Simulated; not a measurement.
# Sc6S: a trial structure relaxed, part 2 of 2

Aim: relax a trial structure of Sc6S and see where it ends.

DFT PBE, scalar-relativistic, plane waves, PAW. Earlier steps stand in the parts before.

## 4. Spin check on a coarse mesh

Input file input.yaml:

```yaml
crystal:
  lattice:
    - [-3.625111041, 3.625111041, 3.625111041]
    - [3.625111041, -3.625111041, 3.625111041]
    - [3.625111041, 3.625111041, -3.625111041]
  atoms:
    - { symbol: Sc, position: [0.0, 0.3232270152, 0.3232270152], spin: 1.0 }
    - { symbol: Sc, position: [0.0, 0.6767729848, 0.6767729848], spin: 1.0 }
    - { symbol: Sc, position: [0.3232270152, 0.0, 0.3232270152], spin: 1.0 }
    - { symbol: Sc, position: [0.6767729848, 0.0, 0.6767729848], spin: 1.0 }
    - { symbol: Sc, position: [0.3232270152, 0.3232270152, 0.0], spin: 1.0 }
    - { symbol: Sc, position: [0.6767729848, 0.6767729848, 0.0], spin: 1.0 }
    - { symbol: S, position: [0.0, 0.0, 0.0] }
basis:
  ecutwfc: 420
kpoints:
  mp_grid: { grid: [4, 4, 4] }
hamiltonian:
  xc: pbe
scf:
  occupations: { method: gaussian, width: 0.1 }
  lower_state_search: "off"
output:
  forces: true
  stress: true
  eigenvalues: true
  populations: true
magnetization:
  spin_polarized: true
```

Started as:

```
$ dft run input.yaml --threads 1 --pin off --max-ram 2048MiB --backend cpu --events-out ev --progress --plain --runs-dir out
```

Output, cut to the lines that bear on the results:

```text
[...]
SCF converged after 16 iterations
Magnetization: 0.0000 μB (36.0000 up, 36.0000 down)
Absolute magnetization: 0.0000 μB (∫|ρ↑−ρ↓|, with the PAW one-centre terms)
Spin contamination: 0.0000 ħ² per cell (⟨S²⟩ above its minimum at these occupations)
[...]
Free energy (F): -13714.755520 eV
[...]
E sigma→0 (E₀):  -13714.736473 eV
Entropy (-TS):   -0.038095 eV (-5.442 meV/atom)
Fermi energy:    7.393661 eV
[...]
--- Forces (eV/Å), atoms counted from 1 ---
  atom   1  Sc    -0.02084289    -0.00000000     0.00000000
  atom   2  Sc     0.02084289     0.00000000    -0.00000000
  atom   3  Sc     0.00000000    -0.02084289    -0.00000000
  atom   4  Sc    -0.00000000     0.02084289     0.00000000
  atom   5  Sc    -0.00000000    -0.00000000    -0.02084289
  atom   6  Sc     0.00000000     0.00000000     0.02084289
  atom   7  S      0.00000000    -0.00000000     0.00000000
[...]
--- Stress (GPa, compression-positive) ---
       -0.070933       0.000000       0.000000
        0.000000      -0.070933      -0.000000
        0.000000       0.000000      -0.070933
  P = ⅓ Tr σ = -0.0709 GPa (-0.709 kbar)
--- Band table (eV; the first three rows and the last of 16) ---
[...]
--- Löwdin populations: 7 sites ---
  site symbol       q [e]    m [muB]
     0     Sc     10.7994     0.0000
     1     Sc     10.7994     0.0000
     2     Sc     10.7994     0.0000
     3     Sc     10.7994     0.0000
     4     Sc     10.7994     0.0000
     5     Sc     10.7994     0.0000
     6      S      5.9935     0.0000
  spilling = 0.016806 (of n_electrons = 72.000000)
```

Run time: 16 s. Hardware: 1 thread of Arm Neoverse V2, shared host; peak memory 0.5 GiB.

By site:

| atom | Löwdin electrons |
| --- | --- |
| Sc1 | 10.80 |
| Sc2 | 10.80 |
| Sc3 | 10.80 |
| Sc4 | 10.80 |
| Sc5 | 10.80 |
| Sc6 | 10.80 |
| S7 | 5.99 |

The Löwdin counts miss 1.21 of the 72 electrons, which the atomic orbitals do not span, so they are no charges.

The same cell is solved with trial moments on Sc. The largest site moment that stays is 0.00 μB and the cell's total 0.00 μB. The workflow keeps spin only above 0.25 μB on a site, so the next run goes without spin.

## 5. Full relaxation

The end of the coarse run is made exact in the group found at a tolerance of 0.06 Å and reduced to its primitive cell.

Input file input.yaml:

```yaml
crystal:
  lattice:
    - [-3.625111041, 3.625111041, 3.625111041]
    - [3.625111041, -3.625111041, 3.625111041]
    - [3.625111041, 3.625111041, -3.625111041]
  atoms:
    - { symbol: Sc, position: [0.0, 0.3232270152, 0.3232270152] }
    - { symbol: Sc, position: [0.0, 0.6767729848, 0.6767729848] }
    - { symbol: Sc, position: [0.3232270152, 0.0, 0.3232270152] }
    - { symbol: Sc, position: [0.6767729848, 0.0, 0.6767729848] }
    - { symbol: Sc, position: [0.3232270152, 0.3232270152, 0.0] }
    - { symbol: Sc, position: [0.6767729848, 0.6767729848, 0.0] }
    - { symbol: S, position: [0.0, 0.0, 0.0] }
basis:
  ecutwfc: 420
kpoints:
  mp_grid: { grid: [8, 8, 8] }
hamiltonian:
  xc: pbe
scf:
  occupations: { method: gaussian, width: 0.1 }
output:
  forces: true
  stress: true
  eigenvalues: true
relax:
  adjacent_minimum: "off"
  f_tol: 0.01
  max_steps: 80
  cell: { stress_tol: 0.05 }
```

Started as:

```
$ dft run input.yaml --threads 1 --pin off --max-ram 2048MiB --backend cpu --events-out ev --progress --plain --runs-dir out
```

Output, cut to the lines that bear on the results:

```text
Warning: RAYON_NUM_THREADS=1 ignored (pool sized by the plan → 1); use --threads N
[...]
[... 4 set-up lines as earlier in the session ...]
[...]
Crystal: 7 atoms, lattice volume = 190.557 Å³
Basis set: ecut = 420 eV, 3781 PW (Γ), exchange–correlation on 90×90×90 points (8 copies of the dense FFT grid, shifted against one another)
Bands: 44, of which v1, the nominal top of the filled ones, is band 36 counted from 1 (35 counted from 0)
[... 1 set-up line as earlier in the session ...]
Space group: Im-3m (ITA 229), of the structure as read, at distance tolerance 5.8e-5 Å
k-points: 29 of 512
[...]
SCF iter   1: F=—  HF=-13714.756376 eV  |F-HF|=—  |Δ(HF+E_count)|=         —  Δρ=6.96e-3  dr2=6.51e-2  ethr=1.77e-3  ⟨swp⟩=7.2  Hψ=5474  notcnv=0
[...]
  F+E_penalty+E_count = -13714.75387840 eV   max|allowed force component| = 5.714e-3 eV/Å   (the final SCF, on the basis selected at the relaxed cell)
  cell:  # Å, volume = 190.4554 Å³
    - [-3.6244694548860443, 3.6244694548860443, 3.6244694548860443]
    - [3.6244694548860443, -3.6244694548860443, 3.6244694548860443]
    - [3.6244694548860443, 3.6244694548860443, -3.6244694548860443]
  atoms:
    - { symbol: Sc, position: [-4.272587043238774e-21, 0.32310184538459286, 0.32310184538459286] }
    - { symbol: Sc, position: [-4.272587043238822e-21, 0.6768981546154073, 0.6768981546154073] }
    - { symbol: Sc, position: [0.32310184538459286, -6.408880564858306e-21, 0.32310184538459286] }
    - { symbol: Sc, position: [0.6768981546154073, -6.4088805648582e-21, 0.6768981546154073] }
    - { symbol: Sc, position: [0.32310184538459286, 0.32310184538459286, -6.408880564858267e-21] }
    - { symbol: Sc, position: [0.6768981546154073, 0.6768981546154073, -6.408880564858264e-21] }
    - { symbol: S, position: [-4.272587043238826e-21, -6.408880564858212e-21, -6.408880564858209e-21] }
```

Wall time 46 s (1 thread of Arm Neoverse V2, shared host); peak memory 0.51 GiB.

Relaxation path:

| step | E - E(step 1) (eV/cell) | largest force component (eV/Å) | pressure (GPa) | volume (Å³) |
| --- | --- | --- | --- | --- |
| 1 | 0.0000 | 0.0212 | -0.05 | 190.56 |
| 2 | -0.0001 | 0.0057 | 0.00 | 190.46 |
| 3 | -0.0001 | 0.0057 | 0.00 | 190.46 |

Step 1 is the start. Step 3 repeats the geometry before it on a plane-wave basis chosen anew for that cell, so its energy need not be comparable with the rows above.

Lengths and angles in the start's conventional setting:

|  | before | after | change |
| --- | --- | --- | --- |
| a (Å) | 7.250 | 7.249 | 0.0 % |
| b (Å) | 7.250 | 7.249 | 0.0 % |
| c (Å) | 7.250 | 7.249 | 0.0 % |
| volume (Å³/atom) | 27.22 | 27.21 | -0.1 % |
| shortest distance (Å) | 2.343 | 2.342 | -0.1 % |
| space group (0.01 Å) | Im-3m | Im-3m | same |

Forces and stress were held to the start's 48 operations: a distortion of lower symmetry was not tested.

## 6. Summary of results

What follows sums up all 2 parts. Changes of volume or cell count from the first structure of part 1.

| quantity | value |
| --- | --- |
| symmetry at the end (tolerance 0.05 Å) | space group Im-3m (No. 229) |
| conventional cell | a = 7.249 Å, b = 7.249 Å, c = 7.249 Å, α = 90.00°, β = 90.00°, γ = 90.00° |
| volume | 27.21 Å³/atom |
| energy over the elements | +0.31 eV/atom |
| gap on the mesh | none (metal) |

In words: The space group Im-3m (No. 229) is kept, and the volume per atom grows by 6.3 % from the first guess. With a positive formation energy it can't be a ground state. No finished test with a distortion of lower symmetry is shown, so the end may be a saddle point. Other magnetic orders were not searched.
